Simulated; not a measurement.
# CH8B2Si: a spread of methods and bases, part 2 of 2

Gaussian basis; the settings change from run to run. The steps go on from the part before.

## Step 7: PBE0-DH/aug-cc-pVDZ

Set apart from the defaults: multiplicity 3.

File in.yaml:

```yaml
crystal:
  periodic: [false, false, false]
  atoms:
    - {symbol: B, position_ang: [-1.691478, 1.371311, 0.168337]}
    - {symbol: B, position_ang: [-0.267472, 0.778048, 0.731009]}
    - {symbol: C, position_ang: [0.228532, -0.685545, 0.733836]}
    - {symbol: Si, position_ang: [1.153458, -0.950272, -0.895689]}
    - {symbol: H, position_ang: [-1.851320, 1.694375, -0.977134]}
    - {symbol: H, position_ang: [-2.625015, 1.568068, 0.897957]}
    - {symbol: H, position_ang: [0.506877, 1.617242, 1.130080]}
    - {symbol: H, position_ang: [-0.555810, -1.448339, 0.739089]}
    - {symbol: H, position_ang: [0.964192, -0.904489, 1.513768]}
    - {symbol: H, position_ang: [2.233952, 0.055827, -1.065571]}
    - {symbol: H, position_ang: [1.762075, -2.306626, -0.895541]}
    - {symbol: H, position_ang: [0.219109, -0.844698, -2.046240]}
basis:
  gaussian: {orbitals: aug-cc-pVDZ}
magnetization: {spin_polarized: true, initial_magnetization: 2}
hamiltonian: {xc: {name: PBE0-DH}}
```

The run is started by

```sh
> dft run in.yaml --threads 2 --pin off --events-out ev --progress --plain --max-ram 4352MiB
```

Standard output, shortened:

```text
Functional definition: PBE0-DH
  name "PBE0-DH"
  cite "Brémond & Adamo, J. Chem. Phys. 135, 024106 (2011) doi:10.1063/1.3604569"
  cite "Perdew, Burke & Ernzerhof, Phys. Rev. Lett. 77, 3865 (1996) doi:10.1103/PhysRevLett.77.3865"
[...]
1644 factors; integrals over basis functions are off by at most 7.0e-4 eV
[...]
mean field -10383.02478523 eV, -381.5691229904 hartree, gradient 7.2e-6 eV, S^2 2.007780; 4 other end points of the search recorded, 0 dependent functions left out
8 core orbitals not correlated: weight in the atoms' cores, before any rotation towards them, 1.000 or more for the frozen orbitals, at most 0.000 for the correlated occupied ones
reference -10383.02484595 eV, -381.5691252216 hartree; 12, 10 occupied and 148, 150 virtual orbitals, 1644 factors
second order -14.65620989 eV of doubles, -0.00000000 eV of singles
Total energy: -10384.85687219 eV, -381.6364509440 hartree
```

Wall time 18 s (2 threads of Arm Neoverse V1, shared host); peak memory 0.59 GiB.

⟨S²⟩ 2.008.

## Step 8: PBEsol/aug-pcseg-2

This run has coordinates scaled by 1.25, finite nuclei, D3(BJ) dispersion.

File in.yaml:

```yaml
crystal:
  periodic: [false, false, false]
  atoms:
    - {symbol: B, position_ang: [-2.114348, 1.714139, 0.210421]}
    - {symbol: B, position_ang: [-0.334340, 0.972560, 0.913762]}
    - {symbol: C, position_ang: [0.285665, -0.856931, 0.917295]}
    - {symbol: Si, position_ang: [1.441822, -1.187841, -1.119611]}
    - {symbol: H, position_ang: [-2.314150, 2.117969, -1.221418]}
    - {symbol: H, position_ang: [-3.281268, 1.960085, 1.122446]}
    - {symbol: H, position_ang: [0.633597, 2.021553, 1.412599]}
    - {symbol: H, position_ang: [-0.694762, -1.810424, 0.923861]}
    - {symbol: H, position_ang: [1.205240, -1.130612, 1.892210]}
    - {symbol: H, position_ang: [2.792440, 0.069784, -1.331964]}
    - {symbol: H, position_ang: [2.202593, -2.883283, -1.119426]}
    - {symbol: H, position_ang: [0.273887, -1.055872, -2.557800]}
basis:
  gaussian: {orbitals: aug-pcseg-2, nuclear_model: gaussian}
hamiltonian: {xc: {name: PBEsol}, dispersion: d3bj}
output: {forces: true}
```

Launched as before.

Standard output, shortened:

```text
Functional definition: PBEsol
  name "PBEsol"
  cite "Perdew et al., Phys. Rev. Lett. 100, 136406 (2008) doi:10.1103/PhysRevLett.100.136406"
  cite "Perdew, Burke & Ernzerhof, Phys. Rev. Lett. 77, 3865 (1996) doi:10.1103/PhysRevLett.77.3865"
  parent pbesol
[...]
1422 factors; their error is unknown
[...]
mean field -10353.24950931 eV, -380.4749017827 hartree, gradient 8.8e-5 eV, S^2 0.000000; 0 other end points of the search recorded, 0 dependent functions left out
[...]
reference -10353.24959980 eV, -380.4749051079 hartree; 19, 19 occupied and 353, 353 virtual orbitals, 1422 factors
Total energy: -10353.38475380 eV, -380.4798719261 hartree
Atom 0 at    -2.114348     1.714139     0.210421 Å, force    -0.113950     0.067887     0.001918 eV/Å
Atom 1 at    -0.334340     0.972560     0.913762 Å, force     0.471695    -0.296400    -0.133745 eV/Å
Atom 2 at     0.285665    -0.856931     0.917295 Å, force    -0.145818    -0.268806     0.461747 eV/Å
Atom 3 at     1.441822    -1.187841    -1.119611 Å, force    -0.008853     0.002610    -0.007416 eV/Å
Atom 4 at    -2.314150     2.117969    -1.221418 Å, force     0.494587    -0.898118     3.124335 eV/Å
Atom 5 at    -3.281268     1.960085     1.122446 Å, force     2.582790    -0.550741    -1.961900 eV/Å
Atom 6 at     0.633597     2.021553     1.412599 Å, force    -1.998068    -2.314505    -1.040975 eV/Å
Atom 7 at    -0.694762    -1.810424     0.923861 Å, force     2.983994     2.929746    -0.038675 eV/Å
Atom 8 at     1.205240    -1.130612     1.892210 Å, force    -2.799696     0.868378    -2.975791 eV/Å
Atom 9 at     2.792440     0.069784    -1.331964 Å, force    -2.071355    -1.916052     0.343812 eV/Å
Atom 10 at     2.202593    -2.883283    -1.119426 Å, force    -1.163852     2.573541     0.017224 eV/Å
Atom 11 at     0.273887    -1.055872    -2.557800 Å, force     1.768525    -0.197541     2.209465 eV/Å
Dipole moment:     0.013818    -0.117520     0.062801 e Å
```

Run time: 10 s. Hardware: 2 threads of Arm Neoverse V1, shared host; peak memory 0.55 GiB.

Largest force 4.182 eV/Å, dipole 0.64 D.

## Step 9: PBE0/aug-pcseg-2

Set apart from the defaults: density fitting with def2-universal-jkfit, D3(BJ) dispersion.

File in.yaml:

```yaml
crystal:
  periodic: [false, false, false]
  atoms:
    - {symbol: B, position_ang: [-1.691478, 1.371311, 0.168337]}
    - {symbol: B, position_ang: [-0.267472, 0.778048, 0.731009]}
    - {symbol: C, position_ang: [0.228532, -0.685545, 0.733836]}
    - {symbol: Si, position_ang: [1.153458, -0.950272, -0.895689]}
    - {symbol: H, position_ang: [-1.851320, 1.694375, -0.977134]}
    - {symbol: H, position_ang: [-2.625015, 1.568068, 0.897957]}
    - {symbol: H, position_ang: [0.506877, 1.617242, 1.130080]}
    - {symbol: H, position_ang: [-0.555810, -1.448339, 0.739089]}
    - {symbol: H, position_ang: [0.964192, -0.904489, 1.513768]}
    - {symbol: H, position_ang: [2.233952, 0.055827, -1.065571]}
    - {symbol: H, position_ang: [1.762075, -2.306626, -0.895541]}
    - {symbol: H, position_ang: [0.219109, -0.844698, -2.046240]}
basis:
  gaussian: {orbitals: aug-pcseg-2, fitting: {mean_field: def2-universal-jkfit}}
hamiltonian: {xc: {name: PBE0}, dispersion: d3bj}
output: {forces: true}
```

Same command.

Standard output, shortened:

```text
Functional definition: PBE0
  name "PBE0"
  cite "Adamo & Barone, J. Chem. Phys. 110, 6158 (1999) doi:10.1063/1.478522"
  cite "Perdew, Burke & Ernzerhof, Phys. Rev. Lett. 77, 3865 (1996) doi:10.1103/PhysRevLett.77.3865"
  parent pbe
[...]
497 factors; integrals over basis functions are off by at most 1.2e0 eV
[...]
mean field -10390.63239467 eV, -381.8486974805 hartree, gradient 7.2e-5 eV, S^2 0.000000; 0 other end points of the search recorded, 0 dependent functions left out
[...]
reference -10390.63244767 eV, -381.8486994283 hartree; 19, 19 occupied and 353, 353 virtual orbitals, 497 factors
Total energy: -10390.83729988 eV, -381.8562276082 hartree
Atom 0 at    -1.691478     1.371311     0.168337 Å, force    -0.014180     0.007098    -0.003527 eV/Å
Atom 1 at    -0.267472     0.778048     0.731009 Å, force     0.013614     0.000960     0.002952 eV/Å
Atom 2 at     0.228532    -0.685545     0.733836 Å, force     0.002638    -0.014549     0.009589 eV/Å
Atom 3 at     1.153458    -0.950272    -0.895689 Å, force    -0.002391     0.000702     0.001255 eV/Å
Atom 4 at    -1.851320     1.694375    -0.977134 Å, force     0.005765    -0.007889     0.019955 eV/Å
Atom 5 at    -2.625015     1.568068     0.897957 Å, force     0.016753    -0.003271    -0.012267 eV/Å
Atom 6 at     0.506877     1.617242     1.130080 Å, force    -0.015745    -0.013329    -0.007202 eV/Å
Atom 7 at    -0.555810    -1.448339     0.739089 Å, force     0.021505     0.022651     0.003158 eV/Å
Atom 8 at     0.964192    -0.904489     1.513768 Å, force    -0.024278     0.004572    -0.020150 eV/Å
Atom 9 at     2.233952     0.055827    -1.065571 Å, force    -0.004335    -0.003642     0.000702 eV/Å
Atom 10 at     1.762075    -2.306626    -0.895541 Å, force    -0.003024     0.006372     0.000124 eV/Å
Atom 11 at     0.219109    -0.844698    -2.046240 Å, force     0.003678     0.000326     0.005413 eV/Å
Dipole moment:     0.034079    -0.164779     0.086396 e Å
```

It took 10 s on 2 threads of Arm Neoverse V1, shared host; peak memory 0.66 GiB.

Largest force 0.032 eV/Å, dipole 0.91 D.

## Step 10: wB97X-V/def2-SVP

Options: relativity set to none.

in.yaml: that of step 9 with these lines changed.

```diff
@@ -16,4 +16,3 @@
 basis:
-  gaussian: {orbitals: aug-pcseg-2, fitting: {mean_field: def2-universal-jkfit}}
-hamiltonian: {xc: {name: PBE0}, dispersion: d3bj}
-output: {forces: true}
+  gaussian: {orbitals: def2-SVP}
+hamiltonian: {xc: {name: wB97X-V}, pseudopotentials: {relativity: none}}
```

The command is unchanged.

Standard output, shortened:

```text
Functional definition: wB97X-V
  name "wB97X-V"
  cite "Mardirossian & Head-Gordon, Phys. Chem. Chem. Phys. 16, 9904 (2014) doi:10.1039/C3CP54374A"
  cite "Becke, J. Chem. Phys. 107, 8554 (1997) doi:10.1063/1.475007"
  cite "Vydrov & Van Voorhis, J. Chem. Phys. 133, 244103 (2010) doi:10.1063/1.3521275"
[...]
      + integral(e_c_pw_opposite_spin*poly(b97_u_opposite, cos0, cos1)) + vv10(b, c)
1126 factors; their error is unknown
354 factors; integrals over basis functions are off by at most 1.3e-5 eV
[...]
mean field -10390.07845717 eV, -381.8283406529 hartree, gradient 3.0e-5 eV, S^2 0.000000; 0 other end points of the search recorded, 0 dependent functions left out
reference -10390.07845518 eV, -381.8283405796 hartree; 19, 19 occupied and 81, 81 virtual orbitals, 1126 factors
Total energy: -10390.07845518 eV, -381.8283405796 hartree
```

Wall time 6.5 s (2 threads of Arm Neoverse V1, shared host).

## Step 11: All runs side by side

| level | charge | multiplicity | geometry | functions | energy (eV) | time |
| --- | --- | --- | --- | --- | --- | --- |
| BLYP/aug-cc-pVTZ | 0 | 1 | shaken | 372 | -10395.185 | 10 s |
| wB97X/6-31++G** | 0 | 1 | scaled | 128 | -10394.854 | 1.8 s |
| r2SCAN0/def2-TZVPD | 0 | 1 | relaxed | 226 | -10394.726 | 7.5 s |
| SVWN5/cc-pVDZ | -1 | 2 | shaken, point charge | 100 | -10338.611 | 6 s |
| revPBE0/cc-pVTZ-DK | 0 | 1 | relaxed | 236 | -10412.854 | 7 s |
| PBE0-DH/aug-cc-pVDZ | 0 | 3 | relaxed | 168 | -10384.857 | 18 s |
| PBEsol/aug-pcseg-2 | 0 | 1 | scaled | 372 | -10353.385 | 10 s |
| PBE0/aug-pcseg-2 | 0 | 1 | relaxed | 372 | -10390.837 | 10 s |
| wB97X-V/def2-SVP | 0 | 1 | relaxed | 100 | -10390.078 | 6.5 s |

## Step 12: What came out

This closing draws on all 2 parts.

```
                                         quantity                      value
                                             runs                          9
                                         quickest     wB97X/6-31++G**, 1.8 s
                                          slowest  PBE0-DH/aug-cc-pVDZ, 18 s
spread of total energies, same state and geometry                    22.8 eV
                  dipole, same state and geometry             0.91 to 0.91 D
```

Run time spans a factor of 10, from wB97X/6-31++G** to PBE0-DH/aug-cc-pVDZ. The jobs differ in tasks and options as well as level. Total energies at one charge and spin differ by 23 eV between levels, so only differences within one level mean anything. Some of these runs are scalar-relativistic and others not, which shifts the totals of all-electron atoms past neon by eV; core potentials, where a basis has them, take the core out of the total altogether. At the PBE0-D4/def2-TZVP geometry and in the same state, runs without warnings or point charges leave forces up to 0.16 eV/Å (revPBE0/cc-pVTZ-DK), against 4.2 eV/Å where the atoms were moved.
